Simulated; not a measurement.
# BaHg: a line through an energy map

Aim: follow the energy of BaHg (Pm-3m, No. 221; 2 atoms in the cell) along one coordinate, length along [111] over the lengths across it, with the other held at volume per atom = 35.68 Å³.

Method: DFT PBE, scalar-relativistic, plane waves, PAW.

### 1 The starting structure

It takes space group Pm-3m (No. 221, cubic). Conventional cell: a = 4.205 Å, b = 4.205 Å, c = 4.205 Å, α = 90.00°, β = 90.00°, γ = 90.00°. Around Ba (site symmetry m-3m) lie 8 Hg at 3.64 Å. Hg (site symmetry m-3m) is surrounded by 8 Ba at 3.64 Å.

As a file:

```xyz
2
Lattice="4.2047 0.0000 0.0000 0.0000 4.2047 0.0000 0.0000 0.0000 4.2047" Properties=species:S:1:pos:R:3 pbc="T T T"
Ba    0.0000    0.0000    0.0000
Hg    2.1023    2.1023    2.1023
```

It goes back to a database entry, which need not be the stable form.

It is the result of an earlier relaxation at this level (volume 37.17 Å³/atom; gap on the mesh: none (metal)).

### 2 The scan

The energy is mapped over volume and the cell's shape.

The axes are (1) volume per atom: 7 values from 32.71 to 41.63 Å³; (2) length along [111] over the lengths across it, relative to the cubic cell: 9 values from 0.452 to 2.211.

Nothing else is relaxed (symmetry fixes all fractional coordinates). Energies count from the relaxed crystal. Points are written as (first, second).

### 3 The run at (35.68 Å³, 0.551)

input.yaml reads:

```yaml
crystal:
  lattice:
    - [4.3018197311, -0.7561693707, -0.7561693707]
    - [-0.7561693707, 4.3018197311, -0.7561693707]
    - [-0.7561693707, -0.7561693707, 4.3018197311]
  atoms:
    - { symbol: Ba, position: [0.0, 0.0, 0.0] }
    - { symbol: Hg, position: [0.5, 0.5, 0.5] }
basis:
  ecutwfc: 420
kpoints:
  mp_grid: { grid: [12, 12, 12] }
hamiltonian:
  xc: pbe
scf:
  occupations: { method: methfessel_paxton, width: 0.05 }
output:
  forces: true
  stress: true
  eigenvalues: true
```

Launch:

```
dft run input.yaml --threads 1 --pin off --max-ram 2048MiB --backend cpu --events-out ev --progress --plain --runs-dir out
```

Output (excerpt; [...] marks lines left out):

```text
Warning: RAYON_NUM_THREADS=1 ignored (pool sized by the plan → 1); use --threads N
[...]
Pseudopotentials: kind: paw
Pseudopotential: Ba, paw, valence charge 10, recommended cutoff 420 eV (normal), Ba.paw
Pseudopotential: Hg, paw, valence charge 20, recommended cutoff 420 eV (normal), Hg.paw
Functional definition: PBE
[...]
Crystal: 2 atoms, lattice volume = 71.364 Å³
Basis set: ecut = 420 eV, 1379 PW (Γ), exchange–correlation on 60×60×60 points (8 copies of the dense FFT grid, shifted against one another)
Bands: 19, of which v1, the nominal top of the filled ones, is band 15 counted from 1 (14 counted from 0)
Symmetry: 12 space group operations
Space group: R-3m (ITA 166), of the structure as read, at distance tolerance 4.1e-5 Å
k-points: 189 of 1728
[...]
SCF iter   1: F=—  HF=-19759.324075 eV  |F-HF|=—  |Δ(HF+E_count)|=         —  Δρ=1.53e-2  dr2=2.22e-1  ethr=1.77e-3  ⟨swp⟩=8.6  Hψ=24850  notcnv=0
[...]
SCF iter   8: F=-19759.257560 eV  HF=-19759.257560 eV  |F-HF|=6.72e-9  |Δ(HF+E_count)|=   5.80e-8  S|Δr|=    0.00e0  Δρ=2.92e-6  dr2=6.72e-9  ethr=3.33e-10  ⟨swp⟩=8.5  Hψ=21507  notcnv=0
[...]
SCF converged after 8 iterations
Stability not checked: this state was not tested for a lower state beside it, because cold or Methfessel-Paxton smearing, or corrected tetrahedra, fill the levels in a way that the test cannot read (fill_not_monotonic; see scf.lower_state_search)
Free energy (F): -19759.257560 eV
[...]
E sigma→0 (E₀):  -19759.257484 eV
Entropy (-TS):   -0.000303 eV (-0.152 meV/atom)
Fermi energy:    10.231012 eV
[...]
--- Forces (eV/Å), atoms counted from 1 ---
  atom   1  Ba    -0.00000000    -0.00000000    -0.00000000
  atom   2  Hg     0.00000000    -0.00000000     0.00000000
[...]
--- Stress (GPa, compression-positive) ---
       27.040882      30.201016      30.201016
       30.201016      27.040882      30.201016
       30.201016      30.201016      27.040882
  P = ⅓ Tr σ = 27.0409 GPa (270.409 kbar)
--- Band table (eV; the first three rows and the last of 189) ---
  k-point 0: bands = ["-106.3228", "-55.2080", "-54.5721", "-54.5721", "-18.2882", "-4.2114", "-3.0504", "-3.0504", "0.8101", "1.1041", "1.1041", "2.2301", "2.2301", "4.3975", "11.8422", "12.7492", "12.7492", "13.4430", "13.4430"]
[...]
```

It took 16 s on 1 thread of Arm Neoverse V2, shared host; peak memory 0.48 GiB.

On the map this point reads 2409 meV/atom.

### 4 Point (35.68 Å³, 0.820)

Edit input.yaml of step 3 so:

```diff
@@ -2,5 +2,5 @@
   lattice:
-    - [4.3018197311, -0.7561693707, -0.7561693707]
-    - [-0.7561693707, 4.3018197311, -0.7561693707]
-    - [-0.7561693707, -0.7561693707, 4.3018197311]
+    - [4.1656301824, -0.2657341477, -0.2657341477]
+    - [-0.2657341477, 4.1656301824, -0.2657341477]
+    - [-0.2657341477, -0.2657341477, 4.1656301824]
   atoms:
```

Launch:

```
dft run input.yaml --threads 1 --pin off --max-ram 2048MiB --backend cpu --events-out ev --progress --plain --runs-dir out
```

Output (excerpt; [...] marks lines left out):

```text
[...]
SCF converged after 6 iterations
Stability not checked: this state was not tested for a lower state beside it, because cold or Methfessel-Paxton smearing, or corrected tetrahedra, fill the levels in a way that the test cannot read (fill_not_monotonic; see scf.lower_state_search)
Free energy (F): -19763.802266 eV
[...]
E sigma→0 (E₀):  -19763.802273 eV
Entropy (-TS):   0.000029 eV (0.014 meV/atom)
Fermi energy:    10.437341 eV
[...]
--- Forces (eV/Å), atoms counted from 1 ---
  atom   1  Ba     0.00000000     0.00000000     0.00000000
  atom   2  Hg    -0.00000000     0.00000000     0.00000000
[...]
--- Stress (GPa, compression-positive) ---
        2.561366       3.452265       3.452265
        3.452265       2.561366       3.452265
        3.452265       3.452265       2.561366
  P = ⅓ Tr σ = 2.5614 GPa (25.614 kbar)
--- Band table (eV; the first three rows and the last of 189) ---
  k-point 0: bands = ["-104.9305", "-53.4479", "-53.3058", "-53.3058", "-17.9723", "-3.1656", "-2.9458", "-2.9458", "2.9835", "3.0134", "3.0134", "3.3683", "3.3683", "4.2662", "11.4484", "11.4484", "13.8662", "13.8662", "14.0696"]
[...]
```

It took 12 s on 1 thread of Arm Neoverse V2, shared host; peak memory 0.47 GiB.

That is 137 meV/atom from the zero.

### 5 The run at (35.68 Å³, 1.000)

Edit input.yaml of step 4 so:

```diff
@@ -2,5 +2,5 @@
   lattice:
-    - [4.1656301824, -0.2657341477, -0.2657341477]
-    - [-0.2657341477, 4.1656301824, -0.2657341477]
-    - [-0.2657341477, -0.2657341477, 4.1656301824]
+    - [4.1478820179, 0.0, 0.0]
+    - [0.0, 4.1478820179, 0.0]
+    - [0.0, 0.0, 4.1478820179]
   atoms:
```

Launch:

```
dft run input.yaml --threads 1 --pin off --max-ram 2048MiB --backend cpu --events-out ev --progress --plain --runs-dir out
```

Output (excerpt; [...] marks lines left out):

```text
Warning: RAYON_NUM_THREADS=1 ignored (pool sized by the plan → 1); use --threads N
[...]
[... 4 set-up lines as earlier in the session ...]
[...]
Crystal: 2 atoms, lattice volume = 71.364 Å³
Basis set: ecut = 420 eV, 1365 PW (Γ), exchange–correlation on 60×60×60 points (8 copies of the dense FFT grid, shifted against one another)
Bands: 19, of which v1, the nominal top of the filled ones, is band 15 counted from 1 (14 counted from 0)
Symmetry: 48 space group operations
Space group: Pm-3m (ITA 221), of the structure as read, at distance tolerance 4.1e-5 Å
k-points: 84 of 1728
[...]
SCF iter   1: F=—  HF=-19764.068109 eV  |F-HF|=—  |Δ(HF+E_count)|=         —  Δρ=1.43e-3  dr2=3.67e-3  ethr=1.77e-3  ⟨swp⟩=7.7  Hψ=9545  notcnv=0
[...]
SCF converged after 6 iterations
Stability not checked: this state was not tested for a lower state beside it, because cold or Methfessel-Paxton smearing, or corrected tetrahedra, fill the levels in a way that the test cannot read (fill_not_monotonic; see scf.lower_state_search)
Free energy (F): -19764.066981 eV
[...]
E sigma→0 (E₀):  -19764.066831 eV
Entropy (-TS):   -0.000600 eV (-0.300 meV/atom)
Fermi energy:    10.434375 eV
[...]
--- Forces (eV/Å), atoms counted from 1 ---
  atom   1  Ba     0.00000000     0.00000000     0.00000000
  atom   2  Hg     0.00000000    -0.00000000     0.00000000
[...]
--- Stress (GPa, compression-positive) ---
        0.970667       0.000000       0.000000
        0.000000       0.970667       0.000000
        0.000000       0.000000       0.970667
  P = ⅓ Tr σ = 0.9707 GPa (9.707 kbar)
--- Band table (eV; the first three rows and the last of 84) ---
  k-point 0: bands = ["-104.7947", "-53.2162", "-53.2162", "-53.2162", "-17.9647", "-2.9795", "-2.9795", "-2.9795", "3.1747", "3.1747", "3.4065", "3.4065", "3.4065", "4.2619", "11.2758", "11.2758", "14.1217", "14.1217", "14.1217"]
[...]
```

Run time: 5.8 s. Hardware: 1 thread of Arm Neoverse V2, shared host; peak memory 0.38 GiB.

That is 4.3 meV/atom from the zero.

### 6 The run at (35.68 Å³, 1.487)

Edit input.yaml of step 5 so:

```diff
@@ -2,5 +2,5 @@
   lattice:
-    - [4.1478820179, 0.0, 0.0]
-    - [0.0, 4.1478820179, 0.0]
-    - [0.0, 0.0, 4.1478820179]
+    - [4.2239629288, 0.5899254219, 0.5899254219]
+    - [0.5899254219, 4.2239629288, 0.5899254219]
+    - [0.5899254219, 0.5899254219, 4.2239629288]
   atoms:
```

Launch:

```
dft run input.yaml --threads 1 --pin off --max-ram 2048MiB --backend cpu --events-out ev --progress --plain --runs-dir out
```

Output (excerpt; [...] marks lines left out):

```text
Warning: RAYON_NUM_THREADS=1 ignored (pool sized by the plan → 1); use --threads N
[...]
[... 4 set-up lines as earlier in the session ...]
[...]
Crystal: 2 atoms, lattice volume = 71.364 Å³
Basis set: ecut = 420 eV, 1397 PW (Γ), exchange–correlation on 60×60×60 points (8 copies of the dense FFT grid, shifted against one another)
Bands: 19, of which v1, the nominal top of the filled ones, is band 15 counted from 1 (14 counted from 0)
[... 2 set-up lines as earlier in the session ...]
k-points: 189 of 1728
[...]
SCF iter   1: F=—  HF=-19763.678833 eV  |F-HF|=—  |Δ(HF+E_count)|=         —  Δρ=1.90e-3  dr2=5.93e-3  ethr=1.77e-3  ⟨swp⟩=7.8  Hψ=21594  notcnv=0
[...]
SCF converged after 6 iterations
Stability not checked: this state was not tested for a lower state beside it, because cold or Methfessel-Paxton smearing, or corrected tetrahedra, fill the levels in a way that the test cannot read (fill_not_monotonic; see scf.lower_state_search)
Free energy (F): -19763.677306 eV
[...]
E sigma→0 (E₀):  -19763.677200 eV
Entropy (-TS):   -0.000424 eV (-0.212 meV/atom)
Fermi energy:    10.542361 eV
[...]
--- Forces (eV/Å), atoms counted from 1 ---
  atom   1  Ba    -0.00000000     0.00000000    -0.00000000
  atom   2  Hg    -0.00000000     0.00000000    -0.00000000
[...]
--- Stress (GPa, compression-positive) ---
        4.263442      -1.182811      -1.182811
       -1.182811       4.263442      -1.182811
       -1.182811      -1.182811       4.263442
  P = ⅓ Tr σ = 4.2634 GPa (42.634 kbar)
--- Band table (eV; the first three rows and the last of 189) ---
  k-point 0: bands = ["-105.0924", "-53.5386", "-53.5386", "-53.4672", "-17.8256", "-2.9471", "-2.9471", "-2.8539", "2.8871", "2.8871", "2.9257", "2.9257", "3.1701", "4.2386", "11.9424", "11.9424", "13.7641", "13.8493", "13.8493"]
[...]
```

Wall time 13 s (1 thread of Arm Neoverse V2, shared host); peak memory 0.47 GiB.

That is 199 meV/atom from the zero.

### 7 Grid point (35.68 Å³, 1.813)

Edit input.yaml of step 6 so:

```diff
@@ -2,5 +2,5 @@
   lattice:
-    - [4.2239629288, 0.5899254219, 0.5899254219]
-    - [0.5899254219, 4.2239629288, 0.5899254219]
-    - [0.5899254219, 0.5899254219, 4.2239629288]
+    - [4.323606433, 0.9220488701, 0.9220488701]
+    - [0.9220488701, 4.323606433, 0.9220488701]
+    - [0.9220488701, 0.9220488701, 4.323606433]
   atoms:
```

Launch:

```
dft run input.yaml --threads 1 --pin off --max-ram 2048MiB --backend cpu --events-out ev --progress --plain --runs-dir out
```

Output (excerpt; [...] marks lines left out):

```text
Warning: RAYON_NUM_THREADS=1 ignored (pool sized by the plan → 1); use --threads N
[...]
[... 4 set-up lines as earlier in the session ...]
[...]
Crystal: 2 atoms, lattice volume = 71.364 Å³
Basis set: ecut = 420 eV, 1379 PW (Γ), exchange–correlation on 64×64×64 points (8 copies of the dense FFT grid, shifted against one another)
Bands: 19, of which v1, the nominal top of the filled ones, is band 15 counted from 1 (14 counted from 0)
[... 2 set-up lines as earlier in the session ...]
k-points: 189 of 1728
[...]
SCF iter   1: F=—  HF=-19763.534452 eV  |F-HF|=—  |Δ(HF+E_count)|=         —  Δρ=2.69e-3  dr2=1.03e-2  ethr=1.77e-3  ⟨swp⟩=7.6  Hψ=21594  notcnv=0
[...]
SCF converged after 7 iterations
Stability not checked: this state was not tested for a lower state beside it, because cold or Methfessel-Paxton smearing, or corrected tetrahedra, fill the levels in a way that the test cannot read (fill_not_monotonic; see scf.lower_state_search)
Free energy (F): -19763.531591 eV
[...]
E sigma→0 (E₀):  -19763.531696 eV
Entropy (-TS):   0.000418 eV (0.209 meV/atom)
Fermi energy:    10.677253 eV
[...]
--- Forces (eV/Å), atoms counted from 1 ---
  atom   1  Ba     0.00000000    -0.00000000    -0.00000000
  atom   2  Hg     0.00000000     0.00000000     0.00000000
[...]
--- Stress (GPa, compression-positive) ---
        5.989864      -0.543517      -0.543517
       -0.543517       5.989864      -0.543517
       -0.543517      -0.543517       5.989864
  P = ⅓ Tr σ = 5.9899 GPa (59.899 kbar)
--- Band table (eV; the first three rows and the last of 189) ---
  k-point 0: bands = ["-105.2730", "-53.7050", "-53.7050", "-53.6770", "-17.7286", "-2.8776", "-2.8776", "-2.8261", "2.6729", "2.6729", "2.7709", "2.7709", "2.8668", "4.2182", "12.5842", "12.5842", "13.2410", "13.8811", "13.8811"]
[...]
```

It took 13 s on 1 thread of Arm Neoverse V2, shared host; peak memory 0.48 GiB.

Energy on the map's scale: 272 meV/atom.

### 8 Point (35.68 Å³, 2.211)

Edit input.yaml of step 7 so:

```diff
@@ -2,5 +2,5 @@
   lattice:
-    - [4.323606433, 0.9220488701, 0.9220488701]
-    - [0.9220488701, 4.323606433, 0.9220488701]
-    - [0.9220488701, 0.9220488701, 4.323606433]
+    - [4.469214851, 1.2853330735, 1.2853330735]
+    - [1.2853330735, 4.469214851, 1.2853330735]
+    - [1.2853330735, 1.2853330735, 4.469214851]
   atoms:
```

Launch:

```
dft run input.yaml --threads 1 --pin off --max-ram 2048MiB --backend cpu --events-out ev --progress --plain --runs-dir out
```

Output (excerpt; [...] marks lines left out):

```text
[...]
SCF converged after 7 iterations
Stability not checked: this state was not tested for a lower state beside it, because cold or Methfessel-Paxton smearing, or corrected tetrahedra, fill the levels in a way that the test cannot read (fill_not_monotonic; see scf.lower_state_search)
Free energy (F): -19763.537618 eV
[...]
E sigma→0 (E₀):  -19763.537702 eV
Entropy (-TS):   0.000336 eV (0.168 meV/atom)
Fermi energy:    10.666408 eV
[...]
--- Forces (eV/Å), atoms counted from 1 ---
  atom   1  Ba     0.00000000    -0.00000000     0.00000000
  atom   2  Hg    -0.00000000    -0.00000000    -0.00000000
[...]
--- Stress (GPa, compression-positive) ---
        5.905348       0.599366       0.599366
        0.599366       5.905348       0.599366
        0.599366       0.599366       5.905348
  P = ⅓ Tr σ = 5.9053 GPa (59.053 kbar)
--- Band table (eV; the first three rows and the last of 189) ---
  k-point 0: bands = ["-105.2690", "-53.7008", "-53.6870", "-53.6870", "-17.7210", "-2.9116", "-2.8223", "-2.8223", "2.6791", "2.6791", "2.7561", "2.8315", "2.8315", "4.2185", "12.3416", "13.0337", "13.0337", "13.5953", "14.3057"]
[...]
```

Run time: 13 s. Hardware: 1 thread of Arm Neoverse V2, shared host; peak memory 0.49 GiB.

Energy on the map's scale: 269 meV/atom.

### 9 What came out

| length along [111] over the lengths across it, relative to the cubic cell | step | energy (meV/atom) | slope (meV/atom per unit) | pressure (GPa) |
| --- | --- | --- | --- | --- |
| 0.551 | 3 | 2409 | −24392 | 27.0 |
| 0.672 | – | 720 | −7144 | 8.8 |
| 0.820 | 4 | 137 | −1875 | 2.6 |
| 1.000 | 5 | 4.3 | 0 | 1.0 |
| 1.219 | – | 77 | 492 | 2.1 |
| 1.487 | 6 | 199 | 354 | 4.3 |
| 1.813 | 7 | 272 | 134 | 6.0 |
| 2.211 | 8 | 269 | −121 | 5.9 |

Energies count from the relaxed crystal. Rows without a step come from runs not printed here or follow by symmetry. Slopes come from the forces and the stress, not from differences of energies.

In words: Along the line the energy is lowest at 1.000, 4.3 meV/atom from the zero. Energies and slopes round the minimum, fitted together, put the minimum at 0.9998, with a curvature of about 4900 meV/atom per (unit)². The highest point, at 0.551, lies 2405 meV/atom above the lowest. This is one cut through a surface in two coordinates; the map's lowest point lies off it. Spin-orbit coupling is left out, which matters for the bands of Ba, Hg.
